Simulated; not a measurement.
# CuSe2: from the listed structure to its properties, part 3 of 3

The task, for CuSe2: relax cell and atoms, see whether it has a gap, which orbitals make up the states near it and how charge is shared and compare with the cell as listed.

DFT PBEsol, scalar-relativistic, plane waves, PAW. Earlier steps stand in the parts before.

## 4. Static run: bands, density of states and charges

input.yaml

```yaml
crystal:
  lattice:
    - [4.9766293011, 0.0, 0.0]
    - [0.0, 6.096555143, 0.0]
    - [0.0, 0.0, 3.7188268369]
  atoms:
    - { symbol: Cu, position: [0.0, 0.0, 0.0] }
    - { symbol: Cu, position: [0.5, 0.5, 0.5] }
    - { symbol: Se, position: [0.8108521395, 0.6170692779, 0.0] }
    - { symbol: Se, position: [0.1891478605, 0.3829307221, 0.0] }
    - { symbol: Se, position: [0.3108521395, 0.8829307221, 0.5] }
    - { symbol: Se, position: [0.6891478605, 0.1170692779, 0.5] }
basis:
  ecutwfc: 420
kpoints:
  mp_grid: { grid: [8, 6, 10] }
  band_path:
    path:
      - [[0.0, 0.0, 0.0], [0.5, 0.0, 0.0], [0.5, 0.5, 0.0], [0.0, 0.5, 0.0], [0.0, 0.0, 0.0], [0.0, 0.0, 0.5], [0.5, 0.0, 0.5], [0.5, 0.5, 0.5], [0.0, 0.5, 0.5], [0.0, 0.0, 0.5]]
      - [[0.5, 0.0, 0.0], [0.5, 0.0, 0.5]]
      - [[0.0, 0.5, 0.0], [0.0, 0.5, 0.5]]
      - [[0.5, 0.5, 0.0], [0.5, 0.5, 0.5]]
    npoints: 14
hamiltonian:
  xc: pbesol
scf:
  occupations: { method: gaussian, width: 0.1 }
  n_extra_bands: 15
output:
  forces: true
  stress: true
  eigenvalues: true
  populations: true
  dos: { projected: true, de: 0.02, nscf_kmesh: { grid: [12, 9, 15] } }
  bader: true
  write_density: true
  write_potential: true
  elf: true
  volumetric_format: npy
```

Started as:

```console
$ dft run input.yaml --threads 1 --pin off --max-ram 2560MiB --backend cpu --events-out ev --progress --plain --runs-dir out
```

The program printed:

```text
Warning: RAYON_NUM_THREADS=1 ignored (pool sized by the plan → 1); use --threads N
scf.n_extra_bands = 15 over 51 filled bands (N_el = 102.0): the run solves 66 bands
Engine: dft, aarch64-unknown-linux-gnu
Pseudopotentials: kind: paw
Pseudopotential: Cu, paw, valence charge 19, recommended cutoff 420 eV (normal), Cu.paw
Pseudopotential: Se, paw, valence charge 16, recommended cutoff 420 eV (normal), Se.paw
Functional definition: PBEsol
  exchange = pbesol_x
  correlation = pbesol_c
Crystal: 6 atoms, lattice volume = 112.830 Å³
Basis set: ecut = 420 eV, 2201 PW (Γ), exchange–correlation on 72×90×50 points (8 copies of the dense FFT grid, shifted against one another)
Bands: 66, of which v1, the nominal top of the filled ones, is band 51 counted from 1 (50 counted from 0)
Symmetry: 8 space group operations
Space group: Pnnm (ITA 58), of the structure as read, at distance tolerance 4.8e-5 Å
k-points: 120 of 480
Non-local potential: Cu, projectors of the file, l = 0: 3, l = 1: 2, l = 2: 3, l = 3: 1
Non-local potential: Se, projectors of the file, l = 0: 2, l = 1: 2, l = 2: 3, l = 3: 1
PAW form: soft (Blöchl's): semilocal exchange-correlation on the pseudo side does not see the compensation charge
PAW frozen core: Cu, regenerated for the run's functional, and the local potential with it (the file was generated under x = pbe(κ = 0.804, μ = 0.2195149727645171), c = pbe(β = 0.06672455060314922))
PAW frozen core: Se, regenerated for the run's functional, and the local potential with it (the file was generated under x = pbe(κ = 0.804, μ = 0.2195149727645171), c = pbe(β = 0.06672455060314922))
PAW one-centre angular grid: Cu, 590 points (default); XC on 64 Gauss nodes
PAW one-centre angular grid: Se, 590 points (default); XC on 64 Gauss nodes
Initial density: superposition of atomic densities (neutral atoms: chi_scale 0, normalization atom), corrected by the library's trained network
Initial wavefunctions: pseudopotential atomic-orbital guess
Functional: x = pbesol(κ = 0.804, μ = 0.12345679012345678), c = pbesol(β = 0.046)
SCF iter   1: F=—  HF=-34875.054130 eV  |F-HF|=—  |Δ(HF+E_count)|=         —  Δρ=9.42e-3  dr2=5.85e-2  ethr=1.77e-3  ⟨swp⟩=5.1  Hψ=27484  notcnv=0  defer=368
preconditioner: auto → LDOS  [metal: Δε(μ)=0.010 eV  Ē_g=11.363 eV  σ=0.100 eV  W_gap=0.06  n_scr=38 (ndim 8)  ℏωp=23.7 eV  f_vac=0.027  D(μ)=2.72/eV (n_scr^D=16)  β→1.0]
SCF iter   2: F=—  HF=-34875.056386 eV  |F-HF|=—  |Δ(HF+E_count)|=   2.26e-3  Δρ=8.00e-3  dr2=3.52e-2  ethr=5.73e-5  ⟨swp⟩=2.0  Hψ=15928  notcnv=0  defer=1108
SCF iter   3: F=—  HF=-34875.042081 eV  |F-HF|=—  |Δ(HF+E_count)|=   1.43e-2  Δρ=1.47e-3  dr2=2.15e-3  ethr=3.46e-5  ⟨swp⟩=2.0  Hψ=13358  notcnv=0  defer=1108
SCF iter   4: F=—  HF=-34875.041969 eV  |F-HF|=—  |Δ(HF+E_count)|=   1.11e-4  Δρ=1.00e-3  dr2=8.83e-4  ethr=2.11e-6  ⟨swp⟩=1.0  Hψ=6811  notcnv=0  defer=1108
SCF iter   5: F=—  HF=-34875.041836 eV  |F-HF|=—  |Δ(HF+E_count)|=   1.33e-4  Δρ=3.15e-4  dr2=8.43e-5  ethr=8.66e-7  ⟨swp⟩=2.1  Hψ=8358  notcnv=0  defer=1108
SCF iter   6: F=—  HF=-34875.041827 eV  |F-HF|=—  |Δ(HF+E_count)|=   9.30e-6  Δρ=2.37e-5  dr2=2.51e-7  ethr=8.26e-8  ⟨swp⟩=2.0  Hψ=8767  notcnv=0  defer=1108
SCF iter   7: F=-34875.041827 eV  HF=-34875.041827 eV  |F-HF|=8.13e-9  |Δ(HF+E_count)|=   1.66e-7  Δρ=5.93e-6  dr2=2.49e-8  ethr=9.80e-11  ⟨swp⟩=13.7  Hψ=61297  notcnv=0
SCF 1 converged in 7 iterations: F = -34875.041827 eV  dr2 = 2.49e-8
NSCF: frozen V_eff on 172 k-points
NSCF: frozen V_eff on 280 k-points
SCF converged after 7 iterations
Free energy (F): -34875.041827 eV
Harris-Foulkes:  -34875.041827 eV  (|F-HF|=8.13e-9)
Internal energy: -34875.028368 eV  (E = F + TS)
E sigma→0 (E₀):  -34875.035098 eV
Entropy (-TS):   -0.013459 eV (-2.243 meV/atom)
Fermi energy:    11.298727 eV
--- Per-component energies (eV) ---
  E_band       = -2308.027366
  E_kinetic    = 1071.820036
  E_local      = -18808.571314  (includes V_loc(G=0)·N_el)
  E_nonlocal   = -1574.742504
  E_hartree    = 8834.273572
  E_xc         = -589.819147
  E_vxc        = -621.182661  (∫ρ·V_xc dr)
  E_paw        = -10732.863330  (= ΣΔE_a)
  E_vpaw       = -43.906462  (= ΣTr[D̂ρ^β])
  E_aug_tail   = -0.001925  (compensation charges beyond the density's cutoff)
  E_ewald      = -13079.569963
  E_core_change = 4.446206  (= ΣΔE_core)
  E_smearing   = -0.013459  (= −TS)
  E_closure    = 0.000000  (closes the sum)
  Σ components = -34875.041827   (vs F -34875.041827, Δ=0.00e0)
--- Forces (eV/Å), atoms counted from 1 ---
  atom   1  Cu    -0.00000000     0.00000000     0.00000000
  atom   2  Cu     0.00000000     0.00000000     0.00000000
  atom   3  Se     0.00240188     0.00222160     0.00000000
  atom   4  Se    -0.00240188    -0.00222160     0.00000000
  atom   5  Se     0.00240188    -0.00222160     0.00000000
  atom   6  Se    -0.00240188     0.00222160     0.00000000
  max |Σ_I F_I| component: 1.30e-18 eV/Å
--- Stress (GPa, compression-positive) ---
        0.031118       0.000000       0.000000
        0.000000      -0.021820       0.000000
        0.000000       0.000000       0.032146
  P = ⅓ Tr σ = 0.0138 GPa (0.138 kbar)
--- Band table (eV; the first three rows and the last of 120) ---
  k-point 0: bands = ["-101.1126", "-101.1126", "-58.6763", "-58.6763", "-58.6682", "-58.6681", "-58.5949", "-58.5949", "-37.2469", "-37.2463", "-37.1760", "-37.1751", "-37.1637", "-37.1628", "-37.1564", "-37.1553", "-37.1505", "-37.1503", "-37.1310", "-37.1306", "-37.0170", "-37.0167", "-37.0163", "-37.0160", "-37.0149", "-37.0140", "-37.0132", "-37.0128", "-4.6034", "-3.1754", "-1.1007", "-0.7094", "4.5947", "5.8698", "5.8995", "6.5283", "7.1550", "7.5297", "7.5684", "7.7315", "7.9693", "8.2925", "8.3576", "8.4396", "8.4629", "8.4764", "8.5921", "9.5754", "9.7054", "12.1115", "12.1501", "12.4443", "12.9081", "13.9669", "14.8561", "15.2350", "15.9500", "17.3382", "17.5732", "18.6719", "18.9172", "20.1234", "20.4380", "20.6661", "20.9313", "22.1606"]
  k-point 1: bands = ["-101.1126", "-101.1126", "-58.6764", "-58.6764", "-58.6682", "-58.6682", "-58.5949", "-58.5949", "-37.2468", "-37.2463", "-37.1760", "-37.1752", "-37.1637", "-37.1628", "-37.1564", "-37.1553", "-37.1505", "-37.1503", "-37.1310", "-37.1306", "-37.0170", "-37.0166", "-37.0164", "-37.0160", "-37.0149", "-37.0140", "-37.0131", "-37.0128", "-4.5447", "-3.1695", "-1.0654", "-0.6903", "4.6825", "5.8516", "5.9011", "6.4619", "7.1617", "7.2921", "7.5165", "7.7230", "7.9096", "8.2954", "8.3578", "8.3870", "8.4294", "8.4693", "8.7219", "9.5001", "9.6626", "11.7525", "11.9725", "12.0606", "12.9758", "13.9217", "15.2930", "15.3314", "16.1430", "17.3937", "17.9395", "18.8421", "19.0897", "19.1929", "20.5157", "20.7219", "21.2821", "22.1550"]
  k-point 2: bands = ["-101.1126", "-101.1126", "-58.6765", "-58.6764", "-58.6682", "-58.6682", "-58.5949", "-58.5949", "-37.2467", "-37.2463", "-37.1760", "-37.1752", "-37.1636", "-37.1628", "-37.1564", "-37.1555", "-37.1505", "-37.1503", "-37.1310", "-37.1307", "-37.0170", "-37.0164", "-37.0164", "-37.0158", "-37.0149", "-37.0142", "-37.0130", "-37.0127", "-4.3762", "-3.1657", "-0.9680", "-0.6420", "4.9385", "5.6663", "5.8541", "6.3472", "6.8188", "7.1738", "7.5142", "7.6722", "7.8259", "8.0963", "8.3843", "8.4061", "8.4487", "8.4876", "8.8045", "9.1817", "9.8336", "11.0255", "11.2143", "11.7447", "12.8525", "13.7474", "14.9642", "16.4623", "16.6147", "17.6368", "17.9754", "19.0478", "19.1472", "19.8743", "20.3211", "20.8870", "21.3762", "21.6086"]
  k-point 119: bands = ["-101.1126", "-101.1126", "-58.6767", "-58.6767", "-58.6682", "-58.6682", "-58.5948", "-58.5948", "-37.2465", "-37.2465", "-37.1761", "-37.1761", "-37.1632", "-37.1632", "-37.1560", "-37.1560", "-37.1497", "-37.1497", "-37.1310", "-37.1310", "-37.0171", "-37.0171", "-37.0152", "-37.0152", "-37.0143", "-37.0143", "-37.0130", "-37.0130", "-3.2577", "-3.2577", "-1.0833", "-1.0833", "5.0218", "5.0218", "5.0939", "5.0939", "7.4368", "7.4368", "7.4551", "7.4551", "8.2047", "8.2047", "8.3620", "8.3620", "8.5874", "8.5874", "8.7330", "8.7330", "10.7283", "10.7283", "11.2064", "11.2064", "12.2644", "12.2644", "15.9572", "15.9572", "16.6316", "16.6316", "18.1640", "18.1640", "18.8965", "18.8965", "21.9713", "21.9713", "22.8618", "22.8618"]
--- Löwdin populations: 6 sites ---
  site symbol       q [e]
     0     Cu     18.3301
     1     Cu     18.3301
     2     Se     16.2227
     3     Se     16.2227
     4     Se     16.2227
     5     Se     16.2227
  spilling = 0.004401 (of n_electrons = 102.000000)
--- Bader charges: 6 sites ---
  site symbol  charge [e]  shift [e]
     0     Cu      0.4092     0.0044
     1     Cu      0.4092     0.0044
     2     Se     -0.2046     0.0022
     3     Se     -0.2046     0.0022
     4     Se     -0.2046     0.0022
     5     Se     -0.2046     0.0022
  estimated error of the sums over rays = 6.0e-4 e
```

Wall time 3.7 min (1 thread of Arm Neoverse V2, shared host); peak memory 1.3 GiB.

Site by site:

| atom | Löwdin electrons | Bader charge (e) | Bader volume (Å³) |
| --- | --- | --- | --- |
| Cu1 | 18.33 | +0.41 | 12.2 |
| Cu2 | 18.33 | +0.41 | 12.2 |
| Se3 | 16.22 | -0.20 | 22.1 |
| Se4 | 16.22 | -0.20 | 22.1 |
| Se5 | 16.22 | -0.20 | 22.1 |
| Se6 | 16.22 | -0.20 | 22.1 |

The Löwdin counts miss 0.45 of the 102 electrons, which the atomic orbitals do not span, so they are no charges.

From bands.tsv, the levels nearest the Fermi level at the path's corners, in eV from the Fermi level:

| point | band 49 | band 50 | band 51 | band 52 | band 53 | band 54 | band 55 | band 56 |
| --- | --- | --- | --- | --- | --- | --- | --- | --- |
| Γ | -1.59 | 0.81 | 0.85 | 1.15 | 1.61 | 2.67 | 3.56 | 3.94 |
| X | -0.19 | -0.19 | 0.06 | 0.06 | 1.16 | 1.16 | 3.80 | 3.80 |
| S | -1.17 | -1.17 | -0.61 | -0.61 | 2.14 | 2.14 | 4.18 | 4.18 |
| Y | -1.09 | -1.09 | 1.02 | 1.02 | 1.06 | 1.06 | 4.65 | 4.65 |
| Γ | -1.59 | 0.81 | 0.85 | 1.15 | 1.61 | 2.67 | 3.56 | 3.94 |
| Z | -1.32 | -1.32 | -0.91 | -0.91 | 1.27 | 1.27 | 3.37 | 3.37 |
| U | -1.64 | -1.64 | 0.94 | 0.94 | 1.88 | 1.88 | 5.72 | 5.72 |
| R | -0.57 | -0.57 | -0.09 | -0.09 | 0.97 | 0.97 | 4.66 | 4.66 |
| T | -2.26 | -2.26 | -0.55 | -0.55 | 1.84 | 1.84 | 3.76 | 3.76 |
| Z | -1.32 | -1.32 | -0.91 | -0.91 | 1.27 | 1.27 | 3.37 | 3.37 |
| X | -0.19 | -0.19 | 0.06 | 0.06 | 1.16 | 1.16 | 3.80 | 3.80 |
| U | -1.64 | -1.64 | 0.94 | 0.94 | 1.88 | 1.88 | 5.72 | 5.72 |
| Y | -1.09 | -1.09 | 1.02 | 1.02 | 1.06 | 1.06 | 4.65 | 4.65 |
| T | -2.26 | -2.26 | -0.55 | -0.55 | 1.84 | 1.84 | 3.76 | 3.76 |
| S | -1.17 | -1.17 | -0.61 | -0.61 | 2.14 | 2.14 | 4.18 | 4.18 |
| R | -0.57 | -0.57 | -0.09 | -0.09 | 0.97 | 0.97 | 4.66 | 4.66 |

States per cell in windows of 1 eV, from dos.tsv and pdos.tsv (zero at the Fermi level):

| from | to | total | Cu 4s | Cu 3d | Se 4p |
| --- | --- | --- | --- | --- | --- |
| -6 | -5 | 3.14 | 0.21 | 0.41 | 2.37 |
| -5 | -4 | 5.26 | 0.11 | 1.94 | 3.07 |
| -4 | -3 | 7.97 | 0.11 | 4.65 | 3.02 |
| -3 | -2 | 11.77 | 0.07 | 9.48 | 2.02 |
| -2 | -1 | 3.56 | 0.04 | 1.54 | 1.74 |
| -1 | 0 | 3.29 | 0.03 | 1.00 | 2.10 |
| 0 | 1 | 2.02 | 0.02 | 0.44 | 1.47 |
| 1 | 2 | 2.92 | 0.08 | 0.12 | 2.37 |
| 2 | 3 | 1.06 | 0.01 | 0.03 | 0.92 |
| 3 | 4 | 0.90 | 0.38 | 0.01 | 0.19 |
| 4 | 5 | 2.59 | 0.97 | 0.01 | 0.58 |
| 5 | 6 | 2.57 | 0.39 | 0.01 | 0.26 |

Below -6 eV lie 67 or so more states.

Density in a lattice plane of the grid's cell (edges 4.98 and 6.10 Å, at 0.000 of the third edge), which holds Cu and Se.

Ten even steps from ' ' (0.03 e/Å³) to '@' (70.06 e/Å³):
```
==::                                  ::
                                        
                                        
                                        
                                        
                                        
                              ::==--..  
                              ::++--..  
                                ....    
                                        
      ....                              
    ..--++::                            
    ..--==::                            
                                        
                                        
                                        
                                        
                                        
==::                                  ::
@@++..                              ..++
```
Columns run along the first of these edges and rows up along the second, over one cell in 20 and 20 even steps from the bottom left corner. Atoms in the plane (fractional): Cu at (0.00, 0.00), Se at (0.81, 0.62), Se at (0.19, 0.38).

ELF in the same plane.

Values, 12 rows by 10 columns:
```
0.38 0.22 0.14 0.14 0.07 0.03 0.03 0.11 0.16 0.21
0.16 0.15 0.14 0.10 0.06 0.03 0.06 0.31 0.47 0.28
0.59 0.18 0.06 0.04 0.03 0.05 0.33 0.68 0.80 0.81
0.67 0.27 0.08 0.06 0.04 0.13 0.59 0.66 0.35 0.63
0.65 0.49 0.50 0.44 0.15 0.16 0.66 0.69 0.20 0.45
0.69 0.68 0.70 0.76 0.49 0.14 0.49 0.76 0.70 0.68
0.65 0.45 0.20 0.69 0.66 0.16 0.15 0.44 0.50 0.49
0.67 0.63 0.35 0.66 0.59 0.13 0.04 0.06 0.08 0.27
0.59 0.81 0.80 0.68 0.33 0.05 0.03 0.04 0.06 0.18
0.16 0.28 0.47 0.31 0.06 0.03 0.06 0.10 0.14 0.15
0.38 0.21 0.16 0.11 0.03 0.03 0.07 0.14 0.14 0.22
0.93 0.40 0.15 0.13 0.05 0.02 0.05 0.13 0.15 0.40
```
Columns run along the first of these edges and rows up along the second, over one cell in 10 and 12 even steps from the bottom left corner. Atoms in the plane (fractional): Cu at (0.00, 0.00), Se at (0.81, 0.62), Se at (0.19, 0.38).

Both are smooth fields of the valence electrons: close to the nuclei they are not physical.

Maxima of ELF outside the ion cores: 0.84 on the Se–Cu line, 0.9 Å from Se; 0.83 in the shell around Se, 0.8 Å from Se.

## 5. Back to the database's cell

input.yaml

```yaml
crystal:
  lattice:
    - [5.0252, 0.0, 0.0]
    - [0.0, 6.1941, 0.0]
    - [0.0, 0.0, 3.7447]
  atoms:
    - { symbol: Cu, position: [0.0, 0.0, 0.0] }
    - { symbol: Cu, position: [0.5, 0.5, 0.5] }
    - { symbol: Se, position: [0.8165, 0.6151, 0.0] }
    - { symbol: Se, position: [0.1835, 0.3849, 0.0] }
    - { symbol: Se, position: [0.3165, 0.8849, 0.5] }
    - { symbol: Se, position: [0.6835, 0.1151, 0.5] }
basis:
  ecutwfc: 420
kpoints:
  mp_grid: { grid: [8, 6, 10] }
hamiltonian:
  xc: pbesol
scf:
  occupations: { method: gaussian, width: 0.1 }
output:
  forces: true
  stress: true
  eigenvalues: true
  populations: true
  write_density: true
  write_potential: true
  elf: true
  volumetric_format: npy
```

Started as:

```console
$ dft run input.yaml --threads 1 --pin off --max-ram 2560MiB --backend cpu --events-out ev --progress --plain --runs-dir out
```

The program printed (excerpt; [...] marks lines left out):

```text
[...]
SCF converged after 7 iterations
Free energy (F): -34874.994917 eV
[...]
E sigma→0 (E₀):  -34874.988243 eV
Entropy (-TS):   -0.013349 eV (-2.225 meV/atom)
Fermi energy:    10.736544 eV
[...]
--- Forces (eV/Å), atoms counted from 1 ---
  atom   1  Cu     0.00000000     0.00000000     0.00000000
  atom   2  Cu     0.00000000     0.00000000     0.00000000
  atom   3  Se    -0.34094370     0.16495617     0.00000000
[...]
       -1.369412       0.000000       0.000000
        0.000000      -2.235022       0.000000
        0.000000       0.000000      -2.210505
  P = ⅓ Tr σ = -1.9383 GPa (-19.383 kbar)
--- Band table (eV; the first three rows and the last of 120) ---
[...]
--- Löwdin populations: 6 sites ---
  site symbol       q [e]
     0     Cu     18.3444
     1     Cu     18.3444
     2     Se     16.2179
     3     Se     16.2179
     4     Se     16.2179
     5     Se     16.2179
  spilling = 0.004309 (of n_electrons = 102.000000)
```

Wall time 64 s (1 thread of Arm Neoverse V2, shared host); peak memory 0.78 GiB.

Site by site:

| atom | Löwdin electrons |
| --- | --- |
| Cu1 | 18.34 |
| Cu2 | 18.34 |
| Se3 | 16.22 |
| Se4 | 16.22 |
| Se5 | 16.22 |
| Se6 | 16.22 |

The Löwdin counts miss 0.44 of the 102 electrons, which the atomic orbitals do not span, so they are no charges.

Density in a lattice plane of the grid's cell (edges 5.03 and 6.19 Å, at 0.000 of the third edge), which holds Cu and Se.

Ten even steps from ' ' (0.03 e/Å³) to '@' (70.12 e/Å³):
```
==::                                  ::
                                        
                                        
                                        
                                        
                                        
                              ..----..  
                              ::++==..  
                                ....    
                                        
      ....                              
    ..==++::                            
    ..----..                            
                                        
                                        
                                        
                                        
                                        
==::                                  ::
@@++..                              ..++
```
Columns run along the first of these edges and rows up along the second, over one cell in 20 and 20 even steps from the bottom left corner. Atoms in the plane (fractional): Cu at (0.00, 0.00), Se at (0.82, 0.62), Se at (0.18, 0.38).

ELF in the same plane.

Ten even steps from '0' (0.02) to '9' (0.93):
```
75211110000000011125
22111110000000011112
11111100000000133211
22110000000002467754
63100000000025788887
75200000000246776788
75311000001367742357
65434332101368741146
76666765211368864457
77777887521257887777
77544688631125676666
66411478631012334345
77532477631000001135
78876776420000000025
67888875200000000013
24577642000000000112
11123310000000011111
22111100000000111112
75211100000000111125
98411110000000111148
```
Columns run along the first of these edges and rows up along the second, over one cell in 20 and 20 even steps from the bottom left corner. Atoms in the plane (fractional): Cu at (0.00, 0.00), Se at (0.82, 0.62), Se at (0.18, 0.38).

Both are smooth fields of the valence electrons: close to the nuclei they are not physical.

Outside the cores ELF peaks at 0.85 on the Se–Cu line, 0.8 Å from Se; 0.84 in the shell around Se, 0.8 Å from Se; 0.70 on the Se–Se line, 1.2 Å from Se.

## 6. The listed cell with its atoms relaxed

input.yaml: that of step 5 with these lines changed.

```diff
@@ -24,6 +24,5 @@
   eigenvalues: true
-  populations: true
-  write_density: true
-  write_potential: true
-  elf: true
-  volumetric_format: npy
+relax:
+  adjacent_minimum: "off"
+  f_tol: 0.01
+  max_steps: 40
```

Started as:

```console
$ dft run input.yaml --threads 1 --pin off --max-ram 2560MiB --backend cpu --events-out ev --progress --plain --runs-dir out
```

The program printed (excerpt; [...] marks lines left out):

```text
Warning: output.stress: scf.convergence.dr2_threshold = 1e-7 eV (the SCF's general default) is looser than the 6e-10 eV advised for a printed stress (1e-10 eV for each atom of the cell: 6). What an SCF threshold leaves in a stress goes as its square root, and in the free energy as the [...]
Warning: RAYON_NUM_THREADS=1 ignored (pool sized by the plan → 1); use --threads N
[...]
[... 3 set-up lines as earlier in the session ...]
[...]
--- Band table (eV; the first three rows and the last of 120) ---
[...]
--- Relaxed structure (4 steps of the walk, 4 accepted, 0 SCFs on fresh bases) ---
  F+E_penalty+E_count = -34875.01133874 eV   max|allowed force component| = 5.245e-3 eV/Å
  atoms:
    - { symbol: Cu, position: [-5.753414378123614e-20, 0.0, 0.0] }
    - { symbol: Cu, position: [0.5, 0.49999999999999994, 0.49999999999999994] }
    - { symbol: Se, position: [0.8117607038884284, 0.6152886244283255, 0.0] }
    - { symbol: Se, position: [0.18823929611157167, 0.38471137557167434, 0.0] }
    - { symbol: Se, position: [0.3117607038884283, 0.8847113755716742, 0.49999999999999994] }
    - { symbol: Se, position: [0.6882392961115716, 0.11528862442832569, 0.49999999999999994] }
```

Wall time 2.7 min (1 thread of Arm Neoverse V2, shared host); peak memory 0.8 GiB.

Relaxation path:

| step | E - E(step 1) (eV/cell) | largest force component (eV/Å) |
| --- | --- | --- |
| 1 | 0.0000 | 0.3410 |
| 2 | -0.0147 | 0.1045 |
| 3 | -0.0164 | 0.0053 |
| 4 | -0.0164 | 0.0052 |

Step 1 is the start.

## 7. What came out

This closing draws on all 3 parts. Changes of volume or cell count from the first structure of part 1.

| quantity | value |
| --- | --- |
| relaxed cell | a = 4.977 Å, b = 6.097 Å, c = 3.719 Å, α = 90.00°, β = 90.00°, γ = 90.00° |
| space group (0.01 Å) | Pnnm (No. 58) |
| volume | 18.81 Å³/atom |
| formation energy (elements from runs with the same settings, not shown) | -0.11 eV/atom |
| gap | none (metal) |
| states at the Fermi level | 2.98 per eV per cell |
| Bader charges | Cu +0.41, Se -0.20 e |
| listed cell | 7.8 meV/atom above the relaxed cell, -1.9 GPa, gap none (metal) |
| listed cell, atoms relaxed | 5.1 meV/atom above the relaxed cell, -2.4 GPa, gap none (metal) |

Relaxation lowered the volume by 3.2 %. That is more than thermal expansion of the reported cell explains. Bands cross the Fermi level: a metal at this level of theory. Of the projected weight within 0.25 eV of the Fermi level, the largest part is Se 4p (72 %). Bader charges reach 0.4 e, so charge transfer in this metal is moderate. 
